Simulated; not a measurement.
# MgSe: a test of stability by relaxation and further scans

This session takes MgSe and sets out to break the symmetry and see whether a relaxation comes back and disturb the structure and relax it again.

Method: DFT LDA, scalar-relativistic, plane waves, PAW.

2 further runs of the same task are left out: 2 set aside as unsound or not needed.

### Step 1. The starting structure

The structure is cubic, space group F-43m (No. 216). The conventional cell has a = 5.871 Å, b = 5.871 Å, c = 5.871 Å, α = 90.00°, β = 90.00°, γ = 90.00°. Mg (site symmetry -43m) has 4 Se at 2.54 Å as nearest neighbours. Around Se (site symmetry -43m) lie 4 Mg at 2.54 Å.

Coordinates:

```
CELL_PARAMETERS angstrom
5.87132 0.00000 0.00000
0.00000 -5.87132 0.00000
0.00000 0.00000 -5.87132
ATOMIC_POSITIONS crystal
Mg 0.00000 0.00000 0.00000
Mg 0.50000 0.50000 0.00000
Mg 0.50000 0.00000 0.50000
Mg 0.00000 0.50000 0.50000
Se 0.25000 0.25000 0.25000
Se 0.75000 0.75000 0.25000
Se 0.75000 0.25000 0.75000
Se 0.25000 0.75000 0.75000
```

It goes back to an entry of the Materials Project, which need not be the stable form.

It is built from the cell relaxed beforehand with the same method (25.30 Å³/atom).

### Step 2. The reference: the undisturbed cell on the scan's mesh

Contents of input.yaml:

```yaml
crystal:
  lattice:
    - [5.8713201255, 0.0, 0.0]
    - [0.0, -5.8713201255, 0.0]
    - [0.0, 0.0, -5.8713201255]
  atoms:
    - { symbol: Mg, position: [0.0, 1.0, 1.0] }
    - { symbol: Mg, position: [0.5, 0.5, 1.0] }
    - { symbol: Mg, position: [0.5, 1.0, 0.5] }
    - { symbol: Mg, position: [0.0, 0.5, 0.5] }
    - { symbol: Se, position: [0.25, 0.25, 0.25] }
    - { symbol: Se, position: [0.75, 0.75, 0.25] }
    - { symbol: Se, position: [0.75, 0.25, 0.75] }
    - { symbol: Se, position: [0.25, 0.75, 0.75] }
basis:
  ecutwfc: 420
kpoints:
  mp_grid: { grid: [4, 4, 4] }
hamiltonian:
  xc: lda
scf:
  occupations: { method: gaussian, width: 0.05 }
output:
  forces: true
  stress: true
  eigenvalues: true
```

Launch:

```
> dft run input.yaml --threads 1 --pin off --max-ram 2560MiB --backend cpu --events-out ev --progress --plain --runs-dir out
```

Output, cut to the lines that bear on the results:

```text
Warning: RAYON_NUM_THREADS=1 ignored (pool sized by the plan → 1); use --threads N
[...]
Pseudopotentials: kind: paw
Pseudopotential: Mg, paw, valence charge 10, recommended cutoff 420 eV (normal), Mg.paw
Pseudopotential: Se, paw, valence charge 16, recommended cutoff 420 eV (normal), Se.paw
Functional definition: SPW92
[...]
Crystal: 8 atoms, lattice volume = 202.398 Å³
Basis set: ecut = 420 eV, 3911 PW (Γ)
Bands: 63, of which v1, the nominal top of the filled ones, is band 52 counted from 1 (51 counted from 0)
Symmetry: 96 space group operations
Space group: F-43m (ITA 216), of the structure as read, at distance tolerance 5.9e-5 Å
k-points: 10 of 64 (time reversal used)
[...]
E sigma→0 (E₀):  -29149.348225 eV
Fermi energy:    5.550827 eV
[...]
--- Forces (eV/Å), atoms counted from 1 ---
  atom   1  Mg    -0.00000000    -0.00000000     0.00000000
  atom   2  Mg    -0.00000000     0.00000000    -0.00000000
  atom   3  Mg    -0.00000000    -0.00000000    -0.00000000
  atom   4  Mg    -0.00000000    -0.00000000    -0.00000000
  atom   5  Se     0.00000000    -0.00000000     0.00000000
  atom   6  Se     0.00000000     0.00000000    -0.00000000
  atom   7  Se     0.00000000     0.00000000     0.00000000
  atom   8  Se     0.00000000     0.00000000    -0.00000000
[...]
--- Stress (GPa, compression-positive) ---
        0.006750      -0.000000      -0.000000
       -0.000000       0.006750       0.000000
       -0.000000      -0.000000       0.006750
  P = ⅓ Tr σ = 0.0068 GPa (0.068 kbar)
--- Band table (eV; the first three rows and the last of 10) ---
[...]
```

It took 8.2 s on 1 thread of Arm Neoverse V1, shared host; peak memory 0.37 GiB.

The cell is repeated 4 times, 8 atoms in all. Reference values: F = -29149.3482 eV; pressure 0.01 GPa; largest force 0.000 eV/Å; gap on the mesh 2.55 eV.

### Step 3. Variant: mp_grid.grid [3, 3, 3], mp_grid.shift [0.5, 0.5, 0.5]

Edit input.yaml of step 2 so:

```diff
@@ -17,3 +17,3 @@
 kpoints:
-  mp_grid: { grid: [4, 4, 4] }
+  mp_grid: { grid: [3, 3, 3], shift: [0.5, 0.5, 0.5] }
 hamiltonian:
@@ -24,3 +24,3 @@
   forces: true
+  eigenvalues: true
   stress: true
-  eigenvalues: true
```

Launch:

```
> dft run input.yaml --threads 1 --pin off --max-ram 2560MiB --backend cpu --events-out ev --progress --plain --runs-dir out
```

Output:

```text
Warning: RAYON_NUM_THREADS=1 ignored (pool sized by the plan → 1); use --threads N
Engine: dft, aarch64-unknown-linux-gnu
[... 4 set-up lines as earlier in the session ...]
  exchange = slater_x
  correlation = pw_c
Crystal: 8 atoms, lattice volume = 202.398 Å³
Basis set: ecut = 420 eV, 3911 PW (Γ)
Bands: 63, of which v1, the nominal top of the filled ones, is band 52 counted from 1 (51 counted from 0)
[... 2 set-up lines as earlier in the session ...]
k-points: 4 of 27 (time reversal used)
Non-local potential: Mg, projectors of the file, l = 0: 3, l = 1: 2, l = 2: 1
Non-local potential: Se, projectors of the file, l = 0: 2, l = 1: 2, l = 2: 3, l = 3: 1
PAW form: soft (Blöchl's): semilocal exchange-correlation on the pseudo side does not see the compensation charge
PAW frozen core: Mg, regenerated for the run's functional, and the local potential with it (the file was generated under x = pbe(κ = 0.804, μ = 0.2195149727645171), c = pbe(β = 0.06672455060314922))
PAW frozen core: Se, regenerated for the run's functional, and the local potential with it (the file was generated under x = pbe(κ = 0.804, μ = 0.2195149727645171), c = pbe(β = 0.06672455060314922))
PAW one-centre angular grid: Mg, 110 points (default); XC on 64 Gauss nodes
PAW one-centre angular grid: Se, 590 points (default); XC on 64 Gauss nodes
Initial density: superposition of atomic densities (neutral atoms: chi_scale 0, normalization atom), corrected by the library's trained network
Initial wavefunctions: pseudopotential atomic-orbital guess
Functional: x = slater, c = lda
SCF iter   1: F=—  HF=-29149.362097 eV  |F-HF|=—  |Δ(HF+E_count)|=         —  Δρ=5.52e-3  dr2=2.41e-2  ethr=1.77e-3  ⟨swp⟩=6.2  Hψ=929  notcnv=0
preconditioner: auto → Resta (q_TF=auto, 2.442 Å⁻¹)  ε∞=3.2  [insulator: Δε(μ)=3.778 eV  Ē_g=9.915 eV  σ=0.050 eV  W_gap=1.00  n_scr=56 (ndim 8)  ℏωp=14.8 eV  f_vac=0.113  D(μ)=0.00/eV (n_scr^D=0)  ε∞_Penn≈3.2]
SCF iter   2: F=—  HF=-29149.346930 eV  |F-HF|=—  |Δ(HF+E_count)|=   1.52e-2  Δρ=2.46e-3  dr2=6.47e-3  ethr=2.32e-5  ⟨swp⟩=2.0  Hψ=514  notcnv=0  defer=19
SCF iter   3: F=—  HF=-29149.345325 eV  |F-HF|=—  |Δ(HF+E_count)|=   1.60e-3  Δρ=6.77e-4  dr2=7.30e-4  ethr=6.22e-6  ⟨swp⟩=2.0  Hψ=372  notcnv=0  defer=9
automatic band count: iteration 3 solves 60 bands in place of 63: the levels show a gap, and the empty bands left out lie too high to hold charge; the band table lists the bands solved (type scf.n_extra_bands for more)
SCF iter   4: F=—  HF=-29149.345263 eV  |F-HF|=—  |Δ(HF+E_count)|=   6.17e-5  Δρ=5.65e-5  dr2=4.71e-6  ethr=7.02e-7  ⟨swp⟩=2.0  Hψ=246  notcnv=0  defer=9
SCF iter   5: F=—  HF=-29149.345275 eV  |F-HF|=—  |Δ(HF+E_count)|=   1.19e-5  Δρ=1.17e-5  dr2=3.59e-7  ethr=4.53e-9  ⟨swp⟩=3.0  Hψ=427  notcnv=0  defer=9
SCF iter   6: F=—  HF=-29149.345276 eV  |F-HF|=—  |Δ(HF+E_count)|=   2.96e-7  Δρ=4.44e-6  dr2=7.18e-8  ethr=9.62e-11  ⟨swp⟩=7.2  Hψ=1023  notcnv=0
SCF iter   7: F=-29149.345276 eV  HF=-29149.345276 eV  |F-HF|=3.83e-9  |Δ(HF+E_count)|=   7.46e-8  Δρ=2.04e-6  dr2=1.35e-8  ethr=6.90e-11  ⟨swp⟩=4.0  Hψ=848  notcnv=0
SCF 1 converged in 7 iterations: F = -29149.345276 eV  dr2 = 1.35e-8
SCF converged after 7 iterations
Free energy (F): -29149.345276 eV
Harris-Foulkes:  -29149.345276 eV  (|F-HF|=3.83e-9)
Internal energy: -29149.345276 eV  (E = F + TS)
E sigma→0 (E₀):  -29149.345276 eV
Fermi energy:    6.062367 eV
--- Per-component energies (eV) ---
  E_band       = -3083.357820
  E_kinetic    = 789.127286
  E_local      = -17474.481189  (includes V_loc(G=0)·N_el)
  E_nonlocal   = -1975.642719
  E_hartree    = 7690.912110
  E_xc         = -533.906506
  E_vxc        = -549.420889  (∫ρ·V_xc dr)
  E_paw        = -8389.960223  (= ΣΔE_a)
  E_vpaw       = 745.230486  (= ΣTr[D̂ρ^β])
  E_aug_tail   = -0.002415  (compensation charges beyond the density's cutoff)
  E_ewald      = -9264.862986
  E_core_change = 9.471366  (= ΣΔE_core)
  E_smearing   = -0.000000  (= −TS)
  E_closure    = -0.000000  (closes the sum)
  Σ components = -29149.345276   (vs F -29149.345276, Δ=0.00e0)
--- Forces (eV/Å), atoms counted from 1 ---
  atom   1  Mg    -0.00000000    -0.00000000     0.00000000
  atom   2  Mg    -0.00000000    -0.00000000     0.00000000
  atom   3  Mg    -0.00000000     0.00000000     0.00000000
  atom   4  Mg    -0.00000000    -0.00000000    -0.00000000
  atom   5  Se     0.00000000     0.00000000    -0.00000000
  atom   6  Se     0.00000000     0.00000000    -0.00000000
  atom   7  Se     0.00000000     0.00000000    -0.00000000
  atom   8  Se     0.00000000     0.00000000     0.00000000
  max |Σ_I F_I| component: 4.84e-17 eV/Å
--- Stress (GPa, compression-positive) ---
        0.016157       0.000000       0.000000
        0.000000       0.016157      -0.000000
        0.000000      -0.000000       0.016157
  P = ⅓ Tr σ = 0.0162 GPa (0.162 kbar)
--- Band table (eV) ---
  k-point 0: bands = ["-69.2986", "-69.2986", "-69.2986", "-69.2986", "-41.4596", "-41.4596", "-41.4595", "-41.4594", "-41.4594", "-41.4594", "-41.4593", "-41.4593", "-41.4593", "-41.4592", "-41.4592", "-41.4592", "-41.4547", "-41.4547", "-41.4547", "-41.4546", "-41.4546", "-41.4545", "-41.4545", "-41.4545", "-36.7277", "-36.7277", "-36.7277", "-36.7266", "-36.7266", "-36.7266", "-36.7264", "-36.7264", "-36.7264", "-36.7262", "-36.7258", "-36.7258", "-7.3873", "-6.7683", "-6.7683", "-6.7683", "1.3855", "1.3855", "1.3855", "2.7295", "2.7295", "2.7295", "3.0173", "3.2751", "3.2751", "3.2751", "4.1705", "4.1705", "7.9537", "8.2108", "8.2108", "8.2108", "9.9153", "9.9153", "9.9153", "11.1854"]
  k-point 1: bands = ["-69.2986", "-69.2986", "-69.2986", "-69.2986", "-41.4595", "-41.4595", "-41.4595", "-41.4595", "-41.4594", "-41.4594", "-41.4594", "-41.4594", "-41.4593", "-41.4593", "-41.4592", "-41.4592", "-41.4546", "-41.4546", "-41.4546", "-41.4546", "-41.4546", "-41.4546", "-41.4546", "-41.4546", "-36.7276", "-36.7276", "-36.7270", "-36.7270", "-36.7267", "-36.7267", "-36.7264", "-36.7264", "-36.7261", "-36.7261", "-36.7261", "-36.7261", "-7.0922", "-7.0922", "-6.7617", "-6.7617", "1.4589", "1.4589", "1.9103", "1.9103", "2.4155", "2.4155", "3.2511", "3.2511", "3.6054", "3.6054", "3.6848", "3.6848", "9.0429", "9.0429", "9.5040", "9.5040", "10.4445", "10.4445", "10.4972", "10.4972"]
  k-point 2: bands = ["-69.2986", "-69.2986", "-69.2986", "-69.2986", "-41.4595", "-41.4595", "-41.4595", "-41.4595", "-41.4594", "-41.4594", "-41.4594", "-41.4594", "-41.4592", "-41.4592", "-41.4592", "-41.4592", "-41.4546", "-41.4546", "-41.4546", "-41.4546", "-41.4546", "-41.4546", "-41.4546", "-41.4546", "-36.7275", "-36.7275", "-36.7275", "-36.7275", "-36.7264", "-36.7264", "-36.7264", "-36.7264", "-36.7260", "-36.7260", "-36.7260", "-36.7260", "-6.9245", "-6.9245", "-6.9245", "-6.9245", "1.3336", "1.3336", "1.3336", "1.3336", "3.0624", "3.0624", "3.0624", "3.0624", "3.8754", "3.8754", "3.8754", "3.8754", "9.4271", "9.4271", "9.4271", "9.4271", "10.4577", "10.4577", "10.4577", "10.4577"]
  k-point 3: bands = ["-69.2986", "-69.2986", "-69.2986", "-69.2986", "-41.4595", "-41.4595", "-41.4595", "-41.4595", "-41.4595", "-41.4595", "-41.4595", "-41.4595", "-41.4592", "-41.4592", "-41.4592", "-41.4592", "-41.4546", "-41.4546", "-41.4546", "-41.4546", "-41.4546", "-41.4546", "-41.4546", "-41.4546", "-36.7279", "-36.7279", "-36.7279", "-36.7279", "-36.7260", "-36.7260", "-36.7260", "-36.7260", "-36.7260", "-36.7260", "-36.7260", "-36.7260", "-6.9139", "-6.9139", "-6.9139", "-6.9139", "0.8861", "0.8861", "0.8861", "0.8861", "3.8937", "3.8937", "3.8937", "3.8937", "3.8937", "3.8937", "3.8937", "3.8937", "8.4225", "8.4225", "8.4225", "8.4225", "11.1553", "11.1553", "11.1553", "11.1553"]
```

It took 4.6 s on 1 thread of Arm Neoverse V1, shared host; peak memory 0.34 GiB.

| run | ending | energy change | pressure (GPa) | gap (eV) | force (eV/Å) | cycles | time |
| --- | --- | --- | --- | --- | --- | --- | --- |
| step 2 | converged | 0 | 0.0 | 2.55 | 0.00 | 6 | 8.2 s |
| variant | converged | +0.4 meV/atom | 0.0 | 3.78 | 0.00 | 7 | 4.6 s |

Changing the k-point mesh moves the energy by +0.4 meV/atom, and the gap on the mesh goes from 2.55 to 3.78 eV. Sampling errors of the energy have no fixed sign. A gap read on a mesh depends on which points the mesh holds, and a coarse mesh shifts the density too. Cost: 7 SCF cycles against 6, 4.6 s against 8.2 s.

### Step 4. The disturbance

All Se atoms moved 0.5 Å in one direction. Displacements in the unstrained cell, with the mean shift removed:

| atom | ux (Å) | uy (Å) | uz (Å) |
| --- | --- | --- | --- |
| Mg1 | 0.151 | -0.193 | -0.048 |
| Mg2 | 0.151 | -0.193 | -0.048 |
| Mg3 | 0.151 | -0.193 | -0.048 |
| Mg4 | 0.151 | -0.193 | -0.048 |
| Se5 | -0.151 | 0.193 | 0.048 |
| Se6 | -0.151 | 0.193 | 0.048 |
| Se7 | -0.151 | 0.193 | 0.048 |
| Se8 | -0.151 | 0.193 | 0.048 |

### Step 5. The disturbed cell, one point

Contents of input.yaml:

```yaml
crystal:
  lattice:
    - [5.8713201255, 0.0, 0.0]
    - [0.0, -5.8713201255, 0.0]
    - [0.0, 0.0, -5.8713201255]
  atoms:
    - { symbol: Mg, position: [0.0257333216, 1.0329317654, 1.0081449139] }
    - { symbol: Mg, position: [0.5257333216, 0.5329317654, 1.0081449139] }
    - { symbol: Mg, position: [0.5257333216, 1.0329317654, 0.5081449139] }
    - { symbol: Mg, position: [0.0257333216, 0.5329317654, 0.5081449139] }
    - { symbol: Se, position: [0.2242666784, 0.2170682346, 0.2418550861] }
    - { symbol: Se, position: [0.7242666784, 0.7170682346, 0.2418550861] }
    - { symbol: Se, position: [0.7242666784, 0.2170682346, 0.7418550861] }
    - { symbol: Se, position: [0.2242666784, 0.7170682346, 0.7418550861] }
basis:
  ecutwfc: 420
kpoints:
  mp_grid: { grid: [4, 4, 4] }
hamiltonian:
  xc: lda
scf:
  occupations: { method: gaussian, width: 0.05 }
output:
  forces: true
  stress: true
  eigenvalues: true
```

Launch:

```
> dft run input.yaml --threads 1 --pin off --max-ram 2560MiB --backend cpu --events-out ev --progress --plain --runs-dir out
```

Output, cut to the lines that bear on the results:

```text
Warning: RAYON_NUM_THREADS=1 ignored (pool sized by the plan → 1); use --threads N
[...]
[... 4 set-up lines as earlier in the session ...]
[...]
Crystal: 8 atoms, lattice volume = 202.398 Å³
Basis set: ecut = 420 eV, 3911 PW (Γ)
[...]
  atom   5  Se     2.97185927    -3.04106368    -3.21267780
  atom   6  Se     2.97185927    -3.04106368    -3.21267780
  atom   7  Se     2.97185927    -3.04106368    -3.21267780
  atom   8  Se     2.97185927    -3.04106368    -3.21267780
[...]
--- Stress (GPa, compression-positive) ---
        6.145222      -8.019027     -11.792361
       -8.019027       4.183468      10.181329
      -11.792361      10.181329      10.187594
  P = ⅓ Tr σ = 6.8388 GPa (68.388 kbar)
--- Band table (eV; the first three rows and the last of 36) ---
[...]
```

Wall time 35 s (1 thread of Arm Neoverse V1, shared host); peak memory 0.53 GiB.

### Step 6. The same system, input altered

Edit input.yaml of step 5 so:

```diff
@@ -20,7 +20,9 @@
   xc: lda
+  hubbard: { sites: [{ species: Mg, l: p, u_eff: 40.0 }] }
 scf:
   occupations: { method: gaussian, width: 0.05 }
+  max_iter: 75
 output:
   forces: true
+  eigenvalues: true
   stress: true
-  eigenvalues: true
```

Launch:

```
> dft run input.yaml --threads 1 --pin off --max-ram 2560MiB --backend cpu --events-out ev --progress --plain --runs-dir out
```

Output, cut to the lines that bear on the results:

```text
Warning: RAYON_NUM_THREADS=1 ignored (pool sized by the plan → 1); use --threads N
Mg: projections on atomic orbitals take those of the free atom [He] 2s2 2p6 3s2, of charge +0.00 (hamiltonian.pseudopotentials.projection_atoms); the dataset's partial waves leave at most 2.0e-8 of an orbital's norm unspanned inside its sphere
[...]
  atom   5  Se     2.97839799    -3.11190914    -3.21910719
  atom   6  Se     2.97839799    -3.11190914    -3.21910719
  atom   7  Se     2.97839799    -3.11190914    -3.21910719
  atom   8  Se     2.97839799    -3.11190914    -3.21910719
[...]
--- Stress (GPa, compression-positive) ---
       24.213282      -7.150669     -11.839237
       -7.150669      22.729850      10.083200
      -11.839237      10.083199      27.411792
  P = ⅓ Tr σ = 24.7850 GPa (247.850 kbar)
--- Band table (eV; the first three rows and the last of 36) ---
[...]
Occupation matrices written to <dir>
```

Run time: 57 s. Hardware: 1 thread of Arm Neoverse V1, shared host; peak memory 0.75 GiB.

### Step 7. A look at that input

The program finished normally. It gives a pressure of 25 GPa, far from the sound run.

The suspect setting: hamiltonian.hubbard.sites is [{species: Mg, l: p, u_eff: 40.0}]. The Hubbard parameter is far from any physical value.

To undo it: delete hamiltonian.hubbard.sites.

| run | ending | energy change | pressure (GPa) | gap (eV) | force (eV/Å) | cycles | time |
| --- | --- | --- | --- | --- | --- | --- | --- |
| step 5 | converged | 0 | 6.8 | 2.05 | 5.33 | 7 | 35 s |
| altered | converged | +4.75 eV/atom (U changed: no physical gain or loss) | 24.8 | 1.19 | 5.38 | 9 | 57 s |

Changing the Hubbard U moves the energy by +4.75 eV/atom, and the pressure goes from 6.8 to 24.8 GPa, the gap on the mesh goes from 2.05 to 1.19 eV and the largest force goes from 5.33 to 5.38 eV/Å. The U term adds an energy of its own, so the shift says nothing about which run is better. Cost: 9 SCF cycles against 7, 57 s against 35 s.

(Continued in part 2 of 4.)
